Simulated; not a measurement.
# HfB2: stress in a strained cell, part 2 of 2

HfB2 is deformed so: equal xx and yy strain of -1 %. What stress and forces result, by LAPW, PAW and all-electron datasets made for the crystal?

DFT PBEsol; a database cell (COD). «Crystal datasets» are all-electron PAW datasets made for this crystal.

### Step 5. All-electron PAW on datasets made for the crystal

input.yaml

```yaml
crystal:
  lattice:
    - [3.1086000995, 0.0, 0.0]
    - [-1.5543000498, 2.6921266564, 0.0]
    - [0.0, 0.0, 3.48]
  atoms:
    - { symbol: Hf, position: [0.0, 0.0, 0.0] }
    - { symbol: B, position: [0.3333333333, 0.6666666667, 0.5] }
    - { symbol: B, position: [0.6666666667, 0.3333333333, 0.5] }
kpoints:
  mp_grid: { grid: [15, 15, 12] }
scf:
  occupations: { method: fermi_dirac, width: 0.03 }
hamiltonian:
  xc: pbesol
  pseudopotentials: { kind: all_electron, datasets: crystal }
output:
  forces: true
  stress: true
  eigenvalues: true
  efg: { contact_densities: true }
```

Launch:

```sh
$ dft run input.yaml --threads 1 --pin off --max-ram 4096MiB --backend cpu --events-out ev --progress --plain --runs-dir out
```

The log of the run:

```text
hamiltonian.pseudopotentials.datasets: crystal makes datasets for this crystal and solves the spheres of its atoms anew in each pass: cutoff 400.0 eV, the density's 1600.0 eV; for an error of 0.50 meV an atom under PBE, 1.5 meV for the cell; an energy difference from a run of another recipe may be off by several times the error for the cell, under r2SCAN by more, where some 0.1 meV an atom stays at smaller errors; B in spheres of 0.894 Å, 3 of its electrons in bands; Hf in spheres of 1.376 Å, 26 of its electrons in bands
Hf: output.efg is read without spin–orbit coupling, which moves field gradients at and beside such atoms by some per cent and up to a factor of two; PAW files take it under magnetization.noncollinear and magnetization.spin_orbit
Engine: dft
Pseudopotentials: kind: all_electron
Pseudopotential: Hf, paw, valence charge 26, recommended cutoff 400 eV (normal), Koelling and Harmon's equation, gaussian nucleus
Pseudopotential: B, paw, valence charge 3, recommended cutoff 400 eV (normal), Koelling and Harmon's equation, gaussian nucleus
Functional definition: PBEsol
  exchange = pbesol_x
  correlation = pbesol_c
Crystal: 3 atoms, lattice volume = 29.123 Å³
Basis set: ecut = 400 eV, 539 PW (Γ), exchange–correlation on 48×48×48 points (8 copies of the dense FFT grid, shifted against one another)
Bands: 20, of which v1, the nominal top of the filled ones, is band 16 counted from 1 (15 counted from 0)
Symmetry: 24 space group operations
Space group: P6/mmm (ITA 191), of the structure as read, at distance tolerance 3.1e-5 Å
k-points: 189 of 2700
Non-local potential: Hf, projectors of the file, l = 0: 2, l = 1: 2, l = 2: 1, l = 3: 2
Non-local potential: B, projectors of the file, l = 0: 1, l = 1: 1
PAW form: soft (Blöchl's): semilocal exchange-correlation on the pseudo side does not see the compensation charge
PAW one-centre angular grid: Hf, 590 points (default); XC on its mesh's 1825 points in the sphere
PAW one-centre angular grid: B, 110 points (default); XC on its mesh's 1939 points in the sphere
Initial density: superposition of atomic densities (neutral atoms: chi_scale 0, normalization atom)
Initial wavefunctions: pseudopotential atomic-orbital guess
Functional: x = pbesol(κ = 0.804, μ = 0.12345679012345678), c = pbesol(β = 0.046)
iter 1 solved again at ethr=1.27e-2 eV; its pass at ethr=1.00e-1 eV (dr2=4.05e0 eV) is discarded
SCF iter   1: F=—  HF=-411477.055549 eV  |F-HF|=—  |Δ(HF+E_count)|=         —  Δρ=8.40e-2  dr2=3.92e0  ethr=1.27e-2  ⟨swp⟩=2.0  Hψ=19186  notcnv=0
preconditioner: auto → none  [insulator: Δε(μ)=0.141 eV  Ē_g=16.753 eV  σ=0.030 eV  W_gap=0.82  n_scr=8 (ndim 8)  ℏωp=37.7 eV  f_vac=0.000  D(μ)=0.16/eV (n_scr^D=0)  ε∞_Penn≈6.1]
SCF iter   2: F=—  HF=-411476.161579 eV  |F-HF|=—  |Δ(HF+E_count)|=   8.94e-1  Δρ=3.09e-2  dr2=4.52e-1  ethr=1.22e-2  ⟨swp⟩=4.1  Hψ=9723  notcnv=0  defer=8
iter 3 solved again at ethr=9.05e-5 eV; its pass at ethr=1.41e-3 eV (dr2=2.90e-2 eV) is discarded
SCF iter   3: F=—  HF=-411476.043747 eV  |F-HF|=—  |Δ(HF+E_count)|=   1.18e-1  Δρ=1.05e-2  dr2=2.98e-2  ethr=9.05e-5  ⟨swp⟩=2.4  Hψ=19077  notcnv=0  defer=30
SCF iter   4: F=—  HF=-411476.060916 eV  |F-HF|=—  |Δ(HF+E_count)|=   1.72e-2  Δρ=5.75e-3  dr2=1.24e-2  ethr=9.05e-5  ⟨swp⟩=3.0  Hψ=7899  notcnv=0  defer=13
SCF iter   5: F=—  HF=-411476.065163 eV  |F-HF|=—  |Δ(HF+E_count)|=   4.25e-3  Δρ=1.00e-3  dr2=1.45e-4  ethr=3.88e-5  ⟨swp⟩=3.3  Hψ=9098  notcnv=0  defer=2
SCF iter   6: F=—  HF=-411476.066656 eV  |F-HF|=—  |Δ(HF+E_count)|=   1.49e-3  Δρ=1.89e-4  dr2=1.08e-5  ethr=4.53e-7  ⟨swp⟩=3.0  Hψ=11630  notcnv=0
SCF iter   7: F=—  HF=-411476.066581 eV  |F-HF|=—  |Δ(HF+E_count)|=   7.50e-5  Δρ=5.72e-5  dr2=1.08e-6  ethr=3.37e-8  ⟨swp⟩=3.0  Hψ=9531  notcnv=0
SCF iter   8: F=-411476.066582 eV  HF=-411476.066582 eV  |F-HF|=1.57e-9  |Δ(HF+E_count)|=   4.63e-7  Δρ=4.77e-6  dr2=2.04e-9  ethr=3.38e-9  ⟨swp⟩=3.0  Hψ=7788  notcnv=0
SCF 1 converged in 8 iterations: F = -411476.066582 eV  dr2 = 2.04e-9
  Residual-converged pass: ⟨swp⟩=3.6  Hψ=9271  notcnv=0  max |occ|·‖R‖ = 6.4e-6 eV (tolerance 6.5e-6 eV)  dr2=2.65e-9  dr2_onsite=5.38e-8  max |Δocc| = 1.3e-9
SCF converged after 8 iterations
Free energy (F): -411476.066582 eV
Harris-Foulkes:  -411476.066582 eV  (|F-HF|=1.57e-9)
Internal energy: -411476.065908 eV  (E = F + TS)
E sigma→0 (E₀):  -411476.066245 eV
Entropy (-TS):   -0.000673 eV (-0.224 meV/atom)
Past the cutoff: the bands carry plane waves up to 1.75 times it, of which those up to 1.5 times it add -0.000240 eV an atom, each by itself; the spheres take 0.000153 eV an atom off the energy for waves past 1.75 times it
By the cutoff:   a pressure is off by up to 0.007 GPa (1.2 times the spheres' own share and the shells' term, over an atom's volume, and 0.004 GPa: a bound that held against runs at twice the plane waves)
Past the cutoffs: a stress includes 0.0005 GPa for waves and charges beyond them, in addition to the slope of what the spheres take
In the spheres:  the bands' charges fall short by 8.4e-7 e at most (sound up to 1e-3)
Fermi energy:    21.216285 eV
--- Per-component energies (eV) ---
  The terms above E_closure are by the made datasets' own strengths, without shells solved beside the bands.
--- Forces (eV/Å), atoms counted from 1 ---
  atom   1  Hf     0.00000000    -0.00000000     0.00000000
  atom   2  B     -0.00000000    -0.00000000     0.00000000
  atom   3  B      0.00000000     0.00000000     0.00000000
  max |Σ_I F_I| component: 3.70e-17 eV/Å
--- Stress (GPa, compression-positive) ---
        2.957104      -0.000000       0.000000
        0.000000       2.957104       0.000000
        0.000000       0.000000      -2.770131
  P = ⅓ Tr σ = 1.0480 GPa (10.480 kbar)
--- PAW observables at the nuclei: V_zz in 10²¹ V/m², potentials from the cell's mean, atoms counted from 1 ---
  atom   1  Hf V_zz =   +11.963647   η = 0.0000   by run symmetry: allowed
            electrostatic potential = -14182.173192 V   contact ρ = 7515504.075887 e/Å³
  atom   2  B  V_zz =    +0.142631   η = 0.0000   by run symmetry: allowed
            electrostatic potential = -335.811289 V   contact ρ = 481.310053 e/Å³
  atom   3  B  V_zz =    +0.142631   η = 0.0000   by run symmetry: allowed
            electrostatic potential = -335.811289 V   contact ρ = 481.310053 e/Å³
--- Band table (eV; the first three rows and the last of 189) ---
  k-point 0: bands = ["-40.4791", "-9.3781", "-8.8422", "-8.8422", "7.3641", "9.5431", "9.5588", "9.5794", "9.5794", "9.5801", "9.5801", "9.6790", "18.0511", "18.3290", "18.3290", "18.4169", "25.2753", "25.2753"]
  k-point 1: bands = ["-40.4786", "-9.3979", "-8.8408", "-8.8408", "7.4768", "9.5419", "9.5588", "9.5786", "9.5786", "9.5808", "9.5808", "9.6790", "17.1622", "18.4012", "18.4012", "19.2660", "24.4758", "24.4758"]
  k-point 2: bands = ["-40.4773", "-9.4515", "-8.8370", "-8.8370", "7.8031", "9.5393", "9.5587", "9.5745", "9.5745", "9.5849", "9.5849", "9.6790", "16.0813", "18.6146", "18.6146", "20.2506", "23.4822", "23.4822"]
  k-point 188: bands = ["-40.4089", "-9.4446", "-9.3914", "-9.3914", "9.5535", "9.5535", "9.5737", "9.5737", "9.5738", "9.5900", "9.6510", "12.0672", "12.0672", "15.6464", "18.0557", "18.0557", "25.5974", "26.8074"]
```

Run time: 33 s. Hardware: 1 thread of Intel Xeon Platinum 8124M at 3.00GHz (Skylake/Cascade Lake), shared host; peak memory 0.82 GiB.

In short: pressure 1.05 GPa; no gap; Vzz Hf1 11.96 (η = 0.00), B2 0.14 (η = 0.00) (10²¹ V/m²).

### Step 6. Stress and forces compared

Stress (GPa, compression positive):

```
          method    xx    yy     zz    yz    xz    xy
            LAPW  2.96  2.96  -2.77  0.00  0.00  0.00
             PAW  2.93  2.93  -2.89  0.00  0.00  0.00
crystal datasets  2.96  2.96  -2.77  0.00  0.00  0.00
```

| method | pressure (GPa) | Vzz Hf1 (10²¹ V/m²) | Vzz B2 (10²¹ V/m²) | SCF cycles, by the record's count |
| --- | --- | --- | --- | --- |
| LAPW | 1.05 | – | – | 9 |
| PAW | 0.99 | 11.37 | 0.12 | 6 |
| crystal datasets | 1.05 | 11.96 | 0.14 | 8 |

### Step 7. Summary of results

The summary covers parts 1 to 2.

| quantity | value |
| --- | --- |
| pressure | LAPW 1.05, PAW 0.99, crystal datasets 1.05 GPa |
| largest shear or deviatoric stress (LAPW) | 3.82 GPa |

The largest part of the stress beyond the pressure is 3.82 GPa in size, in the zz component; the atoms are carried along and not relaxed. No run of the undeformed cell stands beside it, so pressure and stress hold what the given cell had before the change, as far as its symmetry allows. PAW: stress within 0.13 GPa of LAPW. Crystal datasets: stress within 0.01 GPa of LAPW. Spin-orbit coupling is left out, though the cell holds Hf; in elements this heavy it can shift bands and gaps by tenths of an eV.
